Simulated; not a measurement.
# InGaP2: rattled cells

Aim: for InGaP2, compute energies and forces of randomly disturbed cells.

Method: DFT PBEsol, scalar-relativistic, plane waves, PAW.

## Step 1: Starting point

Symmetry: R3m, No. 160, trigonal system. The conventional cell has a = 4.055 Å, b = 4.055 Å, c = 19.903 Å, α = 90.00°, β = 90.00°, γ = 120.00°. Around In (site symmetry 3m) lie 4 P at 2.52 to 2.58 Å. Ga (site symmetry 3m) is surrounded by 4 P at 2.38 to 2.45 Å. P (site symmetry 3m) is surrounded by 1 Ga at 2.38 Å and 3 In at 2.52 Å. P (site symmetry 3m) is surrounded by 3 Ga at 2.45 Å and 1 In at 2.58 Å.

Structure file:

```cif
data_structure
_symmetry_space_group_name_H-M 'P 1'
_symmetry_Int_Tables_number 1
_cell_length_a 7.0353
_cell_length_b 7.0353
_cell_length_c 7.0353
_cell_angle_alpha 33.497
_cell_angle_beta 33.497
_cell_angle_gamma 33.497
_cell_volume 94.46
loop_
_atom_site_label
_atom_site_type_symbol
_atom_site_fract_x
_atom_site_fract_y
_atom_site_fract_z
_atom_site_occupancy
In1 In 0.50025 0.50025 0.50025 1
Ga1 Ga 0.00022 0.00022 0.00022 1
P1 P 0.11958 0.11958 0.11958 1
P2 P 0.62996 0.62996 0.62996 1
```

It goes back to an entry of the Materials Project, which need not be the stable form.

No relaxation comes first: the listed cell is the starting point.

## Step 2: The reference cell

Reference values: F = -10749.7492 eV; pressure -2.60 GPa; largest force 0.057 eV/Å; gap on the mesh 0.48 eV. It was computed beforehand with the settings of the runs below.

## Step 3: Setting up rattled cells

All atoms are moved at random with no net shift, in some cells together with a random strain.

## Step 4: At rms move = 0.068 Å

File input.yaml:

```yaml
crystal:
  lattice:
    - [1.9771240997, 0.9775441846, 6.4018356487]
    - [-1.9868785005, 1.1403970397, 6.3760841812]
    - [0.1361575092, -2.2686744505, 6.4155539266]
  atoms:
    - { symbol: In, position: [0.5048876932, 0.4967606234, 0.498689019] }
    - { symbol: Ga, position: [-0.0041850478, 0.0207668154, -0.0214632907] }
    - { symbol: P, position: [0.1074220854, 0.121071155, 0.1361896589] }
    - { symbol: P, position: [0.6418742692, 0.6114004061, 0.6365836127] }
basis:
  ecutwfc: 420
kpoints:
  mp_grid: { grid: [12, 12, 12] }
hamiltonian:
  xc: pbesol
scf:
  occupations: { method: gaussian, width: 0.05 }
output:
  forces: true
  stress: true
  eigenvalues: true
```

Launch:

```bash
$ dft run input.yaml --threads 2 --pin off --max-ram 5120MiB --backend cpu --events-out ev --progress --plain --runs-dir out
```

Log, cut to the lines that bear on the results:

```text
Warning: RAYON_NUM_THREADS=2 ignored (pool sized by the plan → 2); use --threads N
[...]
Pseudopotentials: kind: paw
Pseudopotential: In, paw, valence charge 13, recommended cutoff 420 eV (normal), In.paw
Pseudopotential: Ga, paw, valence charge 13, recommended cutoff 420 eV (normal), Ga.paw
Pseudopotential: P, paw, valence charge 5, recommended cutoff 420 eV (normal), P.paw
Functional definition: PBEsol
[...]
Crystal: 4 atoms, lattice volume = 84.237 Å³
Basis set: ecut = 420 eV, 1645 PW (Γ), FFT grids on a1−a3, −a1+a2, a1, exchange–correlation on 50×54×96 points (8 copies of the dense FFT grid, shifted against one another)
Bands: 22, of which v1, the nominal top of the filled ones, is band 18 counted from 1 (17 counted from 0)
[...]
SCF converged after 7 iterations
Free energy (F): -10749.354974 eV
[...]
E sigma→0 (E₀):  -10749.354974 eV
Fermi energy:    8.581818 eV
[...]
--- Forces (eV/Å), atoms counted from 1 ---
  atom   1  In    -1.71496020    -0.30607038     0.62003163
  atom   2  Ga     0.56083325    -0.65085055     0.56526769
  atom   3  P      1.73578927     0.36545872    -1.15848107
  atom   4  P     -0.58165134     0.59145871    -0.02683663
[...]
--- Stress (GPa, compression-positive) ---
        8.156317       6.614489      -3.486830
        6.614489       8.868064       0.032421
       -3.486830       0.032421       5.107032
  P = ⅓ Tr σ = 7.3771 GPa (73.771 kbar)
--- Band table (eV; the first three rows and the last of 868) ---
[... band rows left out ...]
[...]
```

Run time: 2.9 min. Hardware: 2 threads of Intel Xeon at 2.50GHz (Skylake/Cascade Lake), shared host; peak memory 1.5 GiB.

## Step 5: rms move = 0.067 Å

File input.yaml:

```yaml
crystal:
  lattice:
    - [2.0273717651, 1.1705036343, 6.6343427726]
    - [-2.0273717651, 1.1705036343, 6.6343427726]
    - [0.0, -2.3410072687, 6.6343427726]
  atoms:
    - { symbol: In, position: [0.4993467547, 0.5127290064, 0.4947430344] }
    - { symbol: Ga, position: [-0.0032785721, -0.0019816526, 0.0109066658] }
    - { symbol: P, position: [0.1341118756, 0.0961644603, 0.1188000359] }
    - { symbol: P, position: [0.6198189417, 0.643087186, 0.6255492639] }
basis:
  ecutwfc: 420
kpoints:
  mp_grid: { grid: [12, 12, 12] }
hamiltonian:
  xc: pbesol
scf:
  occupations: { method: gaussian, width: 0.05 }
output:
  forces: true
  stress: true
  eigenvalues: true
  write_density: true
  write_potential: true
  elf: true
  volumetric_format: npy
```

Launch:

```bash
$ dft run input.yaml --threads 2 --pin off --max-ram 5120MiB --backend cpu --events-out ev --progress --plain --runs-dir out
```

Log:

```text
Warning: RAYON_NUM_THREADS=2 ignored (pool sized by the plan → 2); use --threads N
basis.fft_grid_basis auto: the FFT boxes are laid along the combinations [[1, -1, 0], [0, 1, 0], [0, -1, 1]] of the cell's own vectors, 4.055, 7.035 and 4.055 Å long. The dense box has 30×48×30 points. Along the cell's own vectors, as sized, it would have 48×48×48, 2.56 times as many. basis.fft_grid_basis: typed keeps the cell's own vectors: state it where this run's energies or levels are differenced outside the engine with another run's, or held beside a run that keeps those vectors. Those combinations have planes normal to reciprocal vector 3, as the cell's own vectors have. Each planar average written beside output.write_density, output.write_potential has a row for each plane of the box: 30. The volumetric files lie along those combinations, not along the cell's own vectors: a cube or XSF file states them, and fields.json those of NumPy files.
Engine: dft, x86_64-unknown-linux-gnu
[... 5 set-up lines as earlier in the session ...]
  exchange = pbesol_x
  correlation = pbesol_c
Crystal: 4 atoms, lattice volume = 94.462 Å³
Basis set: ecut = 420 eV, 1853 PW (Γ), FFT grids on a1−a2, a2, −a2+a3, exchange–correlation on 60×96×60 points (8 copies of the dense FFT grid, shifted against one another)
Bands: 22, of which v1, the nominal top of the filled ones, is band 18 counted from 1 (17 counted from 0)
Symmetry: 1 space group operations
Space group: P1 (ITA 1), of the structure as read, at distance tolerance 4.6e-5 Å
k-points: 868 of 1728 (time reversal used)
Non-local potential: In, projectors of the file, l = 0: 2, l = 1: 2, l = 2: 2, l = 3: 2
Non-local potential: Ga, projectors of the file, l = 0: 2, l = 1: 2, l = 2: 3, l = 3: 1
Non-local potential: P, projectors of the file, l = 0: 2, l = 1: 2, l = 2: 2
PAW form: soft (Blöchl's): semilocal exchange-correlation on the pseudo side does not see the compensation charge
PAW frozen core: In, regenerated for the run's functional, and the local potential with it (the file was generated under x = pbe(κ = 0.804, μ = 0.2195149727645171), c = pbe(β = 0.06672455060314922))
PAW frozen core: Ga, regenerated for the run's functional, and the local potential with it (the file was generated under x = pbe(κ = 0.804, μ = 0.2195149727645171), c = pbe(β = 0.06672455060314922))
PAW frozen core: P, regenerated for the run's functional, and the local potential with it (the file was generated under x = pbe(κ = 0.804, μ = 0.2195149727645171), c = pbe(β = 0.06672455060314922))
PAW one-centre angular grid: In, 590 points (default); XC on 64 Gauss nodes
PAW one-centre angular grid: Ga, 590 points (default); XC on 64 Gauss nodes
PAW one-centre angular grid: P, 110 points (default); XC on 64 Gauss nodes
Initial density: superposition of atomic densities (neutral atoms: chi_scale 0, normalization atom), corrected by the library's trained network
Initial wavefunctions: pseudopotential atomic-orbital guess
Functional: x = pbesol(κ = 0.804, μ = 0.12345679012345678), c = pbesol(β = 0.046)
SCF iter   1: F=—  HF=-10749.647513 eV  |F-HF|=—  |Δ(HF+E_count)|=         —  Δρ=4.88e-3  dr2=4.01e-2  ethr=1.77e-3  ⟨swp⟩=6.7  Hψ=100612  notcnv=0
preconditioner: auto → Resta (q_TF=auto, 2.323 Å⁻¹)  ε∞=4.0  [insulator: Δε(μ)=0.307 eV  Ē_g=13.320 eV  σ=0.050 eV  W_gap=1.00  n_scr=22 (ndim 8)  ℏωp=22.9 eV  f_vac=0.019  D(μ)=0.00/eV (n_scr^D=0)  ε∞_Penn≈4.0]
SCF iter   2: F=—  HF=-10749.633062 eV  |F-HF|=—  |Δ(HF+E_count)|=   1.45e-2  Δρ=2.22e-3  dr2=7.11e-3  ethr=1.11e-4  ⟨swp⟩=2.0  Hψ=32033  notcnv=0
SCF iter   3: F=—  HF=-10749.631557 eV  |F-HF|=—  |Δ(HF+E_count)|=   1.51e-3  Δρ=7.25e-4  dr2=5.46e-4  ethr=1.97e-5  ⟨swp⟩=2.0  Hψ=34665  notcnv=0
SCF iter   4: F=—  HF=-10749.631460 eV  |F-HF|=—  |Δ(HF+E_count)|=   9.69e-5  Δρ=3.30e-4  dr2=1.70e-4  ethr=1.52e-6  ⟨swp⟩=2.0  Hψ=34619  notcnv=0
SCF iter   5: F=—  HF=-10749.631510 eV  |F-HF|=—  |Δ(HF+E_count)|=   5.04e-5  Δρ=1.27e-4  dr2=2.28e-5  ethr=4.72e-7  ⟨swp⟩=2.0  Hψ=34662  notcnv=0
SCF iter   6: F=—  HF=-10749.631522 eV  |F-HF|=—  |Δ(HF+E_count)|=   1.18e-5  Δρ=4.19e-5  dr2=2.14e-6  ethr=6.33e-8  ⟨swp⟩=2.0  Hψ=35644  notcnv=0
SCF iter   7: F=—  HF=-10749.631525 eV  |F-HF|=—  |Δ(HF+E_count)|=   2.55e-6  Δρ=1.05e-5  dr2=1.50e-7  ethr=5.94e-9  ⟨swp⟩=2.0  Hψ=35529  notcnv=0
SCF iter   8: F=-10749.631525 eV  HF=-10749.631525 eV  |F-HF|=1.95e-9  |Δ(HF+E_count)|=   1.40e-7  Δρ=2.99e-6  dr2=1.33e-8  ethr=2.78e-10  ⟨swp⟩=11.7  Hψ=140158  notcnv=0
SCF 1 converged in 8 iterations: F = -10749.631525 eV  dr2 = 1.33e-8
SCF converged after 8 iterations
Free energy (F): -10749.631525 eV
Harris-Foulkes:  -10749.631525 eV  (|F-HF|=1.95e-9)
Internal energy: -10749.631525 eV  (E = F + TS)
E sigma→0 (E₀):  -10749.631525 eV
Fermi energy:    6.901188 eV
--- Per-component energies (eV) ---
  E_band       = -129.183279
  E_kinetic    = 497.209106
  E_local      = -3671.477880  (includes V_loc(G=0)·N_el)
  E_nonlocal   = 862.857709
  E_hartree    = 1595.540885
  E_xc         = -402.475403
  E_vxc        = -277.467908  (∫ρ·V_xc dr)
  E_paw        = -7143.026976  (= ΣΔE_a)
  E_vpaw       = -731.382955  (= ΣTr[D̂ρ^β])
  E_aug_tail   = -0.000086  (compensation charges beyond the density's cutoff)
  E_ewald      = -2489.449953
  E_core_change = 1.191072  (= ΣΔE_core)
  E_smearing   = -0.000000  (= −TS)
  E_closure    = 0.000000  (closes the sum)
  Σ components = -10749.631525   (vs F -10749.631525, Δ=0.00e0)
--- Forces (eV/Å), atoms counted from 1 ---
  atom   1  In     0.75604898    -0.31135736    -0.51111537
  atom   2  Ga    -0.22006740     0.26851277    -0.73918166
  atom   3  P     -0.82999949     0.32522161     1.04748265
  atom   4  P      0.29401962    -0.28237827     0.20282527
  max |Σ_I F_I| component: 1.09e-5 eV/Å
--- Stress (GPa, compression-positive) ---
       -3.212015      -0.852267       0.797968
       -0.852267      -3.588218      -0.213656
        0.797968      -0.213656      -0.058212
  P = ⅓ Tr σ = -2.2861 GPa (-22.861 kbar)
--- Band table (eV; the first three rows and the last of 868) ---
  k-point 0: bands = ["-8.2102", "-8.1252", "-8.1173", "-8.0707", "-8.0634", "-7.6610", "-7.5995", "-7.5561", "-7.4531", "-7.4509", "-5.2935", "-3.3860", "0.1631", "5.2683", "5.4314", "6.1303", "6.5580", "6.7494", "7.0524", "8.1451", "10.1134", "10.3712"]
  k-point 1: bands = ["-8.2091", "-8.1277", "-8.1159", "-8.0706", "-8.0639", "-7.6602", "-7.5981", "-7.5572", "-7.4559", "-7.4503", "-5.2207", "-3.3396", "0.2100", "4.7112", "5.3270", "5.8460", "6.1024", "6.5030", "7.7536", "8.5698", "10.1494", "10.4034"]
  k-point 2: bands = ["-8.2062", "-8.1350", "-8.1119", "-8.0707", "-8.0648", "-7.6624", "-7.5950", "-7.5559", "-7.4629", "-7.4479", "-5.0069", "-3.2106", "0.3314", "3.7725", "4.7453", "5.1548", "5.7796", "6.1447", "8.4895", "9.1804", "9.9467", "10.7952"]
  k-point 867: bands = ["-8.2087", "-8.1245", "-8.1165", "-8.0701", "-8.0629", "-7.6666", "-7.5982", "-7.5569", "-7.4536", "-7.4513", "-4.7949", "-4.3397", "2.4023", "2.8461", "5.4182", "5.7497", "6.0484", "6.4230", "7.6825", "8.9310", "10.5967", "10.9145"]
```

It took 4.2 min on 2 threads of Intel Xeon at 2.50GHz (Skylake/Cascade Lake), shared host; peak memory 1.6 GiB.

Density in a lattice plane of the grid's cell (edges 4.05 and 4.05 Å, at 0.006 of the third edge), which holds Ga.

Ten even steps from '0' (0.02 e/Å³) to '9' (48.21 e/Å³):
```
553100000000000000000012
121000000000000000000000
000000000000000000000000
000000000000000000000000
000000000000000000000000
000000000000000000000000
000000000000000000000000
000000000000000000000000
000000000000000000000000
000000000000000000000000
000000000000000000000000
000000000000000000000000
000000000000000000000000
000000000000000000000000
000000000000000000000000
000000000000000000000000
000000000000000000000000
210000000000000000000123
731000000000000000000147
973100000000000000000136
```
Columns run along the first of these edges and rows up along the second, over one cell in 24 and 20 even steps from the bottom left corner. Atoms in the plane (fractional): Ga at (1.00, 0.01).

ELF in the same plane.

Ten even steps from ' ' (0.02) to '@' (0.84):
```
        ..::--==**################**==--::..    
        ..::--==**%%%%%%%%%%%%%%%%%%##++--::::..
........::::--==**%%@@@@@@@@@@@@@@@@@@##++--::::
::::::::::::--==**%%@@@@@@@@@@@@@@@@@@@@##++==--
--::::::::::--==**%%@@@@@@@@@@@@@@@@@@@@@@%%**==
==--::::::::--==**##@@@@@@@@@@%%%%@@@@@@@@@@##**
++==--::::::--==++**%%%%@@@@@@%%%%%%@@@@@@@@%%##
++==--::::::::::==++**%%%%@@@@@@%%%%@@@@@@@@%%##
**==::::........::--++**##%%@@@@@@@@@@@@@@%%%%##
++==::....      ..::--==**##%%@@@@@@@@@@@@@@%%##
++==::..            ..--==**##%%@@@@@@@@@@@@%%##
++==::..              ..::==++##%%%%%%@@%%%%%%##
++==--....              ..::==++****####********
==----::..              ....::--================
----::::....              ..::::----------------
::::::::::....            ..::::::::::::::::::::
..::::::::::::..............::::::::::::....    
    ..::::::::::::::::::::::::--::::::::..      
      ..::::----================--::::::..      
==      ..::--==++++************++==--::::      
```
Columns run along the first of these edges and rows up along the second, over one cell in 24 and 20 even steps from the bottom left corner. Atoms in the plane (fractional): Ga at (1.00, 0.01).

Both are smooth fields of the valence electrons: close to the nuclei they are not physical.

Outside the cores ELF peaks at 0.91 on the P–Ga line, 0.9 Å from P; 0.90 on the P–In line, 0.8 Å from P.

## Step 6: rms move = 0.212 Å

File input.yaml:

```yaml
crystal:
  lattice:
    - [2.0273717651, 1.1705036343, 6.6343427726]
    - [-2.0273717651, 1.1705036343, 6.6343427726]
    - [0.0, -2.3410072687, 6.6343427726]
  atoms:
    - { symbol: In, position: [0.5404297437, 0.5005216621, 0.4694613863] }
    - { symbol: Ga, position: [0.0539402775, -0.0782479847, 0.0248291713] }
    - { symbol: P, position: [0.0538164423, 0.171752326, 0.1335595056] }
    - { symbol: P, position: [0.6018125365, 0.6559729966, 0.6221489368] }
basis:
  ecutwfc: 420
kpoints:
  mp_grid: { grid: [12, 12, 12] }
hamiltonian:
  xc: pbesol
scf:
  occupations: { method: gaussian, width: 0.05 }
output:
  forces: true
  stress: true
  eigenvalues: true
  write_density: true
  write_potential: true
  elf: true
  volumetric_format: npy
```

Launch:

```bash
$ dft run input.yaml --threads 2 --pin off --max-ram 5120MiB --backend cpu --events-out ev --progress --plain --runs-dir out
```

Log, cut to the lines that bear on the results:

```text
[...]
SCF converged after 9 iterations
Free energy (F): -10748.599359 eV
[...]
E sigma→0 (E₀):  -10748.599291 eV
Entropy (-TS):   -0.000135 eV (-0.034 meV/atom)
Fermi energy:    6.982303 eV
[...]
--- Forces (eV/Å), atoms counted from 1 ---
  atom   1  In    -3.53541840    -2.08405436     0.25366934
  atom   2  Ga    -2.17050592    -0.35410834     0.76873168
  atom   3  P      3.88418588     2.11984055    -1.39133342
  atom   4  P      1.82175545     0.31832651     0.36892926
[...]
--- Stress (GPa, compression-positive) ---
        4.077680       5.770253      -5.509679
        5.770253      -1.514222      -3.406369
       -5.509679      -3.406369       0.610464
  P = ⅓ Tr σ = 1.0580 GPa (10.580 kbar)
--- Band table (eV; the first three rows and the last of 868) ---
[... band rows left out ...]
[...]
```

It took 4.3 min on 2 threads of Intel Xeon at 2.50GHz (Skylake/Cascade Lake), shared host; peak memory 1.6 GiB.

Density in a lattice plane of the grid's cell (edges 7.04 and 4.05 Å, at 0.054 of the third edge), which holds Ga and P.

Ten even steps from '0' (0.02 e/Å³) to '9' (44.70 e/Å³):
```
100000000000000000000001
000000000000000000000000
000000000000000000000000
000000000000000000000000
000000000000000000000000
000000000000000000000000
000000000000000000000000
000000000000000000000000
000000000000000000000000
000000000000000000000000
630000000000000000000002
930000000000000000000004
```
Columns run along the first of these edges and rows up along the second, over one cell in 24 and 12 even steps from the bottom left corner. Atoms in the plane (fractional): Ga at (0.00, 0.02), P at (0.36, 0.13).

ELF in the same plane.

Ten even steps from '0' (0.01) to '9' (0.88):
```
012378999997521000122210
222356788874210000123222
222223455432110000122222
221000111111110000011233
221000001233221000001233
321000124566531000001233
432112468898752100001234
322235789999863100001344
222257984347863100001333
112369950006763100012222
001369940037752000012220
201379974798741000022210
```
Columns run along the first of these edges and rows up along the second, over one cell in 24 and 12 even steps from the bottom left corner. Atoms in the plane (fractional): Ga at (0.00, 0.02), P at (0.36, 0.13).

Both are smooth fields of the valence electrons: close to the nuclei they are not physical.

Outside the cores ELF peaks at 0.92 on the P–Ga line, 1.0 Å from P; 0.90 in the shell around P, 0.9 Å from P; 0.89 on the P–In line, 1.0 Å from P.

## Step 7: At rms move = 0.285 Å

File input.yaml:

```yaml
crystal:
  lattice:
    - [2.0156480997, 1.1348976532, 6.6055465554]
    - [-2.0374301425, 1.1340030962, 6.6123607015]
    - [-0.0116657305, -2.3784499456, 6.6282815011]
  atoms:
    - { symbol: In, position: [0.4482377329, 0.5236071816, 0.4752681007] }
    - { symbol: Ga, position: [-0.0443217446, 0.0154565642, 0.0337323006] }
    - { symbol: P, position: [0.1689904478, 0.064273555, 0.1324926665] }
    - { symbol: P, position: [0.677092564, 0.6466616992, 0.6085059322] }
basis:
  ecutwfc: 420
kpoints:
  mp_grid: { grid: [12, 12, 12] }
hamiltonian:
  xc: pbesol
scf:
  occupations: { method: gaussian, width: 0.05 }
output:
  forces: true
  stress: true
  eigenvalues: true
```

Launch:

```bash
$ dft run input.yaml --threads 2 --pin off --max-ram 5120MiB --backend cpu --events-out ev --progress --plain --runs-dir out
```

Log, cut to the lines that bear on the results:

```text
[...]
SCF converged after 7 iterations
Free energy (F): -10747.339051 eV
[...]
E sigma→0 (E₀):  -10747.339044 eV
Entropy (-TS):   -0.000014 eV (-0.004 meV/atom)
Fermi energy:    6.997461 eV
[...]
--- Forces (eV/Å), atoms counted from 1 ---
  atom   1  In     6.63212661    -3.52775731     3.17168313
  atom   2  Ga     0.86753445     2.53111447     0.45575825
  atom   3  P     -6.73911219     3.65711397    -1.72094047
  atom   4  P     -0.76056678    -2.66047037    -1.90652863
[...]
--- Stress (GPa, compression-positive) ---
       10.809229     -11.727747       5.163490
      -11.727747       9.960602      -1.060854
        5.163491      -1.060854      -0.482977
  P = ⅓ Tr σ = 6.7623 GPa (67.623 kbar)
--- Band table (eV; the first three rows and the last of 868) ---
[... band rows left out ...]
[...]
```

It took 3 min on 2 threads of Intel Xeon at 2.50GHz (Skylake/Cascade Lake), shared host; peak memory 1.6 GiB.

## Step 8: Variant: occupations.method tetrahedron, dr2_threshold 1.0e-05, width left out

Changes to input.yaml since step 7:

```diff
@@ -17,6 +17,7 @@
 scf:
-  occupations: { method: gaussian, width: 0.05 }
+  occupations: { method: tetrahedron }
+  convergence: { dr2_threshold: 1.0e-05 }
 output:
   forces: true
+  eigenvalues: true
   stress: true
-  eigenvalues: true
```

Launch:

```bash
$ dft run input.yaml --threads 2 --pin off --max-ram 5120MiB --backend cpu --events-out ev --progress --plain --runs-dir out
```

Log, cut to the lines that bear on the results:

```text
Warning: output.forces, output.stress, relax.cell or npt_langevin: where a Kohn–Sham band that disperses or a degenerate level is filled in part under the method tetrahedron, the forces or the stress that this run publishes need not agree with its energy (scf.occupations.method in the [...]
Warning: scf.convergence.dr2_threshold = 1e-5 eV is looser than this run's default, which is 1e-7 eV or tighter. The error in the forces grows as the threshold's square root, so leave the key out unless less accurate forces are enough
Warning: output.stress: scf.convergence.dr2_threshold = 1e-5 eV is looser than the 4e-10 eV advised for a printed stress (1e-10 eV for each atom of the cell: 4). What an SCF threshold leaves in a stress goes as its square root, and in the free energy as the threshold itself, and one [...]
Warning: RAYON_NUM_THREADS=2 ignored (pool sized by the plan → 2); use --threads N
[...]
SCF converged after 6 iterations
Stability not checked: this state was not tested for a lower state beside it, because cold or Methfessel-Paxton smearing, or corrected tetrahedra, fill the levels in a way that the test cannot read (fill_not_monotonic; see scf.lower_state_search)
Free energy (F): -10747.339048 eV
[...]
E sigma→0 (E₀):  -10747.339048 eV
Fermi energy:    6.927293 eV
[...]
--- Forces (eV/Å), atoms counted from 1 ---
  atom   1  In     6.63215693    -3.52775377     3.17188094
  atom   2  Ga     0.86766900     2.53123118     0.45582701
  atom   3  P     -6.73913672     3.65706629    -1.72087119
  atom   4  P     -0.76067777    -2.66052050    -1.90671777
[...]
--- Stress (GPa, compression-positive) ---
       10.809074     -11.726882       5.163151
      -11.726885       9.959546      -1.060971
        5.163146      -1.060970      -0.483031
  P = ⅓ Tr σ = 6.7619 GPa (67.619 kbar)
--- Band table (eV; the first three rows and the last of 868) ---
[... band rows left out ...]
[...]
```

It took 2.6 min on 2 threads of Intel Xeon at 2.50GHz (Skylake/Cascade Lake), shared host; peak memory 1.6 GiB.

| run | ending | energy change | pressure (GPa) | gap (eV) | force (eV/Å) | cycles | time |
| --- | --- | --- | --- | --- | --- | --- | --- |
| step 7 | converged | 0 | 6.8 | 0.13 | 8.15 | 7 | 3 min |
| variant | converged | 0.0 meV/atom (σ→0) | 6.8 | 0.13 | 8.15 | 6 | 2.6 min |

Changing the smearing and convergence setting hardly moves the energy: 0.0 meV/atom. Cost: 6 SCF cycles against 7.

(Part 1 of 2 ends here.)
